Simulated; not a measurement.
# C₂H₂BF: a short trajectory

What does C₂H₂BF do in its first 30 fs at constant energy, with the temperature set to 1500 K?

Method: revPBE/6-31G*; program: unnamed code, Gaussian basis.

## Step 1: The geometry

The structure was relaxed beforehand with PBE0-D4 in a triple-zeta def2 set.

SMILES `FB1C=C1`, 6 atoms, charge 0, spin multiplicity 1.

Atoms are counted from 1 here; the program's logs count them from 0.

Bond lengths: F1–B2 1.317 Å, B2–C3 1.463 Å, B2–C4 1.463 Å, C3–C4 1.359 Å, C3–H5 1.082 Å, C4–H6 1.082 Å. Angles: F1–B2–C3 152.3°, F1–B2–C4 152.3°, C3–B2–C4 55.3°, B2–C3–C4 62.3°, B2–C3–H5 161.1°, C4–C3–H5 136.6°, B2–C4–C3 62.3°, B2–C4–H6 161.1°, C3–C4–H6 136.6°.

As a file:

```xyz
6
charge 0, multiplicity 1
F    -1.08776   -1.86939    0.46808
B    -0.43529   -0.76165    0.18453
C     0.78883    0.03500    0.09645
C    -0.37490    0.62261   -0.28564
H     1.83103    0.32081    0.15738
H    -0.67982    1.58862   -0.66700
```

## Step 2: The run

The input, in.yaml:

```yaml
crystal:
  periodic: [false, false, false]
  atoms:
    - {symbol: F, position_ang: [-1.087755, -1.869391, 0.468079]}
    - {symbol: B, position_ang: [-0.435286, -0.761650, 0.184532]}
    - {symbol: C, position_ang: [0.788832, 0.035004, 0.096445]}
    - {symbol: C, position_ang: [-0.374904, 0.622612, -0.285636]}
    - {symbol: H, position_ang: [1.831033, 0.320806, 0.157376]}
    - {symbol: H, position_ang: [-0.679819, 1.588619, -0.666996]}
basis:
  gaussian: {orbitals: "6-31G*"}
hamiltonian: {xc: {name: revPBE}}
md: {timestep: 1 fs, n_steps: 30, ensemble: nve, temperature: 1500, initial_velocities: maxwell_boltzmann, seed: 142}
```

On the command line:

```sh
$ dft run in.yaml --threads 2 --pin off --events-out ev --progress --plain --max-ram 4352MiB
```

The log of the run:

```text
Functional definition: revPBE
  name "revPBE"
  cite "Zhang & Yang, Phys. Rev. Lett. 80, 890 (1998) doi:10.1103/PhysRevLett.80.890"
  cite "Perdew, Burke & Ernzerhof, Phys. Rev. Lett. 77, 3865 (1996) doi:10.1103/PhysRevLett.77.3865"
  parameter kappa = 1.245
  parameter beta = 0.06672455060314922
  exchange = pbe_x(kappa = kappa, mu = beta*pi^2/3)
  correlation = pbe_c(beta = beta)
679 factors; their error is unknown
mean field evaluation 1: about -5492.4104 eV, gradient 4.6e1 eV
mean field evaluation 2: about -5488.8543 eV, gradient 5.9e1 eV
mean field evaluation 4: about -5497.5122 eV, gradient 3.1e0 eV
mean field evaluation 8: about -5497.5278 eV, gradient 1.1e-2 eV
mean field evaluation 16: about -5497.4769 eV, gradient 1.7e-5 eV
mean field -5497.47693722 eV, -202.0285511193 hartree, gradient 1.7e-5 eV, S^2 0.000000; 0 other end points of the search recorded, 0 dependent functions left out
the calculation of the forces begins
reference -5497.47696018 eV, -202.0285519628 hartree; 14, 14 occupied and 50, 50 virtual orbitals, 679 factors
md step     0: t =     0.00 fs  T =  1500.0 K  F+E_penalty+E_count = -5497.47693722 eV  E_kin = 0.775560 eV  conserved = -5496.70137723 eV  (27 SCF iters)
these checks for a lower state are left out or cut short: starts, cluster_reference, orbital_swaps, neighbouring_geometries, increment
679 factors; their error is unknown
mean field -5497.33158434 eV, -202.0232094993 hartree, gradient 7.4e-6 eV, S^2 0.000000; 0 other end points of the search recorded, 0 dependent functions left out
the calculation of the forces begins
reference -5497.33160748 eV, -202.0232103496 hartree; 14, 14 occupied and 50, 50 virtual orbitals, 679 factors
md step     1: t =     1.00 fs  T =  1241.6 K  F+E_penalty+E_count = -5497.33158434 eV  E_kin = 0.641959 eV  conserved = -5496.68962556 eV  (30 SCF iters)
these checks for a lower state are left out or cut short: starts, cluster_reference, orbital_swaps, neighbouring_geometries, increment
679 factors; their error is unknown
mean field evaluation 32: about -5497.0832 eV, gradient 6.3e-6 eV
mean field -5497.08324152 eV, -202.0140830691 hartree, gradient 6.3e-6 eV, S^2 0.000000; 0 other end points of the search recorded, 0 dependent functions left out
the calculation of the forces begins
reference -5497.08326496 eV, -202.0140839303 hartree; 14, 14 occupied and 50, 50 virtual orbitals, 679 factors
md step     2: t =     2.00 fs  T =   804.9 K  F+E_penalty+E_count = -5497.08324152 eV  E_kin = 0.416184 eV  conserved = -5496.66705753 eV  (30 SCF iters)
[... from here on, the SCF cycles and remarks between the steps are left out ...]
md step     3: t =     3.00 fs  T =   687.6 K  F+E_penalty+E_count = -5497.03208001 eV  E_kin = 0.355536 eV  conserved = -5496.67654388 eV  (30 SCF iters)
md step     4: t =     4.00 fs  T =   750.0 K  F+E_penalty+E_count = -5497.07391404 eV  E_kin = 0.387803 eV  conserved = -5496.68611148 eV  (30 SCF iters)
md step     5: t =     5.00 fs  T =   716.3 K  F+E_penalty+E_count = -5497.05222690 eV  E_kin = 0.370381 eV  conserved = -5496.68184599 eV  (31 SCF iters)
md step     6: t =     6.00 fs  T =   616.4 K  F+E_penalty+E_count = -5496.99761406 eV  E_kin = 0.318719 eV  conserved = -5496.67889544 eV  (30 SCF iters)
md step     7: t =     7.00 fs  T =   533.9 K  F+E_penalty+E_count = -5496.95387283 eV  E_kin = 0.276056 eV  conserved = -5496.67781661 eV  (30 SCF iters)
md step     8: t =     8.00 fs  T =   536.4 K  F+E_penalty+E_count = -5496.95073258 eV  E_kin = 0.277325 eV  conserved = -5496.67340790 eV  (31 SCF iters)
md step     9: t =     9.00 fs  T =   730.8 K  F+E_penalty+E_count = -5497.05187800 eV  E_kin = 0.377849 eV  conserved = -5496.67402864 eV  (30 SCF iters)
md step    10: t =    10.00 fs  T =  1058.7 K  F+E_penalty+E_count = -5497.23525613 eV  E_kin = 0.547407 eV  conserved = -5496.68784908 eV  (30 SCF iters)
md step    11: t =    11.00 fs  T =  1167.4 K  F+E_penalty+E_count = -5497.30267386 eV  E_kin = 0.603571 eV  conserved = -5496.69910244 eV  (30 SCF iters)
md step    12: t =    12.00 fs  T =   829.2 K  F+E_penalty+E_count = -5497.11451590 eV  E_kin = 0.428754 eV  conserved = -5496.68576207 eV  (31 SCF iters)
md step    13: t =    13.00 fs  T =   439.9 K  F+E_penalty+E_count = -5496.88992953 eV  E_kin = 0.227469 eV  conserved = -5496.66246015 eV  (30 SCF iters)
md step    14: t =    14.00 fs  T =   497.2 K  F+E_penalty+E_count = -5496.93415196 eV  E_kin = 0.257094 eV  conserved = -5496.67705807 eV  (30 SCF iters)
md step    15: t =    15.00 fs  T =   744.6 K  F+E_penalty+E_count = -5497.07358756 eV  E_kin = 0.384995 eV  conserved = -5496.68859262 eV  (29 SCF iters)
md step    16: t =    16.00 fs  T =   832.1 K  F+E_penalty+E_count = -5497.11447560 eV  E_kin = 0.430245 eV  conserved = -5496.68423107 eV  (29 SCF iters)
md step    17: t =    17.00 fs  T =   785.6 K  F+E_penalty+E_count = -5497.08706338 eV  E_kin = 0.406209 eV  conserved = -5496.68085458 eV  (30 SCF iters)
md step    18: t =    18.00 fs  T =   714.6 K  F+E_penalty+E_count = -5497.04647046 eV  E_kin = 0.369498 eV  conserved = -5496.67697283 eV  (49 SCF iters)
md step    19: t =    19.00 fs  T =   751.8 K  F+E_penalty+E_count = -5497.06075986 eV  E_kin = 0.388725 eV  conserved = -5496.67203477 eV  (30 SCF iters)
md step    20: t =    20.00 fs  T =   990.4 K  F+E_penalty+E_count = -5497.19115572 eV  E_kin = 0.512102 eV  conserved = -5496.67905408 eV  (30 SCF iters)
md step    21: t =    21.00 fs  T =  1235.2 K  F+E_penalty+E_count = -5497.33142041 eV  E_kin = 0.638633 eV  conserved = -5496.69278778 eV  (31 SCF iters)
md step    22: t =    22.00 fs  T =  1140.5 K  F+E_penalty+E_count = -5497.28484460 eV  E_kin = 0.589682 eV  conserved = -5496.69516276 eV  (31 SCF iters)
md step    23: t =    23.00 fs  T =   687.3 K  F+E_penalty+E_count = -5497.03283432 eV  E_kin = 0.355376 eV  conserved = -5496.67745862 eV  (30 SCF iters)
md step    24: t =    24.00 fs  T =   336.6 K  F+E_penalty+E_count = -5496.83829711 eV  E_kin = 0.174047 eV  conserved = -5496.66425027 eV  (30 SCF iters)
md step    25: t =    25.00 fs  T =   393.5 K  F+E_penalty+E_count = -5496.88117177 eV  E_kin = 0.203478 eV  conserved = -5496.67769401 eV  (31 SCF iters)
md step    26: t =    26.00 fs  T =   587.6 K  F+E_penalty+E_count = -5496.98891755 eV  E_kin = 0.303795 eV  conserved = -5496.68512208 eV  (30 SCF iters)
md step    27: t =    27.00 fs  T =   663.2 K  F+E_penalty+E_count = -5497.02605176 eV  E_kin = 0.342917 eV  conserved = -5496.68313460 eV  (29 SCF iters)
md step    28: t =    28.00 fs  T =   618.4 K  F+E_penalty+E_count = -5497.00064511 eV  E_kin = 0.319752 eV  conserved = -5496.68089358 eV  (30 SCF iters)
md step    29: t =    29.00 fs  T =   537.0 K  F+E_penalty+E_count = -5496.95345755 eV  E_kin = 0.277660 eV  conserved = -5496.67579776 eV  (30 SCF iters)
these checks for a lower state are left out or cut short: starts, cluster_reference, orbital_swaps, neighbouring_geometries, increment
679 factors; their error is unknown
mean field -5496.96766112 eV, -202.0098355675 hartree, gradient 9.1e-6 eV, S^2 0.000000; 0 other end points of the search recorded, 0 dependent functions left out
the calculation of the forces begins
reference -5496.96768507 eV, -202.0098364477 hartree; 14, 14 occupied and 50, 50 virtual orbitals, 679 factors
679 factors; their error is unknown
mean field evaluation 256: about -5497.0222 eV, gradient 1.4e-4 eV
mean field -5496.96766112 eV, -202.0098355675 hartree, gradient 8.9e-6 eV, S^2 0.000000; 1 other end points of the search recorded, 0 dependent functions left out
the calculation of the forces begins
reference -5496.96768507 eV, -202.0098364477 hartree; 14, 14 occupied and 50, 50 virtual orbitals, 679 factors
md step    30: t =    30.00 fs  T =   573.9 K  F+E_penalty+E_count = -5496.96766112 eV  E_kin = 0.296752 eV  conserved = -5496.67090873 eV  (50 SCF iters)
Total energy: -5496.96768507 eV, -202.0098364477 hartree
Atom 0 at    -1.087802    -1.921120     0.489174 Å, force    -0.124886     0.019115    -0.133004 eV/Å
Atom 1 at    -0.444319    -0.799720     0.175832 Å, force    -0.097601     2.344349    -0.373624 eV/Å
Atom 2 at     0.768932     0.044266     0.096618 Å, force    -2.233785    -0.709410     0.046843 eV/Å
Atom 3 at    -0.357254     0.723258    -0.294988 Å, force    -0.567909     0.263403    -1.256335 eV/Å
Atom 4 at     1.783746     0.179775     0.163873 Å, force     2.862357     0.585926     0.121379 eV/Å
Atom 5 at    -0.507961     1.803265    -0.868408 Å, force     0.161825    -2.503383     1.594741 eV/Å
Dipole moment:     0.202882     0.181921    -0.074705 e Å
```

It took 17 s on 2 threads of AMD EPYC 7B13, shared host.

## Step 3: The trajectory

One row in 2; energies are counted from the first frame:

| time (fs) | T (K) | potential (meV) | conserved (meV) | C4–H6 (Å) |
| --- | --- | --- | --- | --- |
| 0.0 | 1500 | 0.0 | 0.00 | 1.082 |
| 2.0 | 805 | 393.7 | 34.32 | 0.992 |
| 4.0 | 750 | 403.0 | 15.27 | 1.076 |
| 6.0 | 616 | 479.3 | 22.48 | 1.204 |
| 8.0 | 536 | 526.2 | 27.97 | 1.237 |
| 10.0 | 1059 | 241.7 | 13.53 | 1.151 |
| 12.0 | 829 | 362.4 | 15.62 | 1.012 |
| 14.0 | 497 | 542.8 | 24.32 | 1.008 |
| 16.0 | 832 | 362.5 | 17.15 | 1.143 |
| 18.0 | 715 | 430.5 | 24.40 | 1.227 |
| 20.0 | 990 | 285.8 | 22.32 | 1.191 |
| 22.0 | 1140 | 192.1 | 6.21 | 1.069 |
| 24.0 | 337 | 638.6 | 37.13 | 1.001 |
| 26.0 | 588 | 488.0 | 16.26 | 1.094 |
| 28.0 | 618 | 476.3 | 20.48 | 1.210 |
| 30.0 | 574 | 509.3 | 30.47 | 1.232 |

Positions (Å) and forces (eV/Å) at 30.0 fs:

```xyz
6

F    -1.088   -1.921    0.489   -0.125    0.019   -0.133
B    -0.444   -0.800    0.176   -0.098    2.344   -0.374
C     0.769    0.044    0.097   -2.234   -0.709    0.047
C    -0.357    0.723   -0.295   -0.568    0.263   -1.256
H     1.784    0.180    0.164    2.862    0.586    0.121
H    -0.508    1.803   -0.868    0.162   -2.503    1.595
```

## Step 4: Results

```
                              quantity                           value
                                length              30 steps of 1.0 fs
     temperature, first and last frame                     1500, 574 K
              temperature, second half  mean 725 K, from 337 to 1235 K
                swing of the potential                         639 meV
largest change of the conserved energy                       38.92 meV
                        range of C4–H6                0.983 to 1.237 Å
```

**Reading.** The temperature starts at 1500 K and ranges from 337 to 1500 K; in so small a system it swings widely. The conserved energy moves by 38.92 meV, 6.1 % of the potential's swing. C4–H6 swings most, by 0.25 Å; no bond breaks. A run of 30 fs gives no averages.
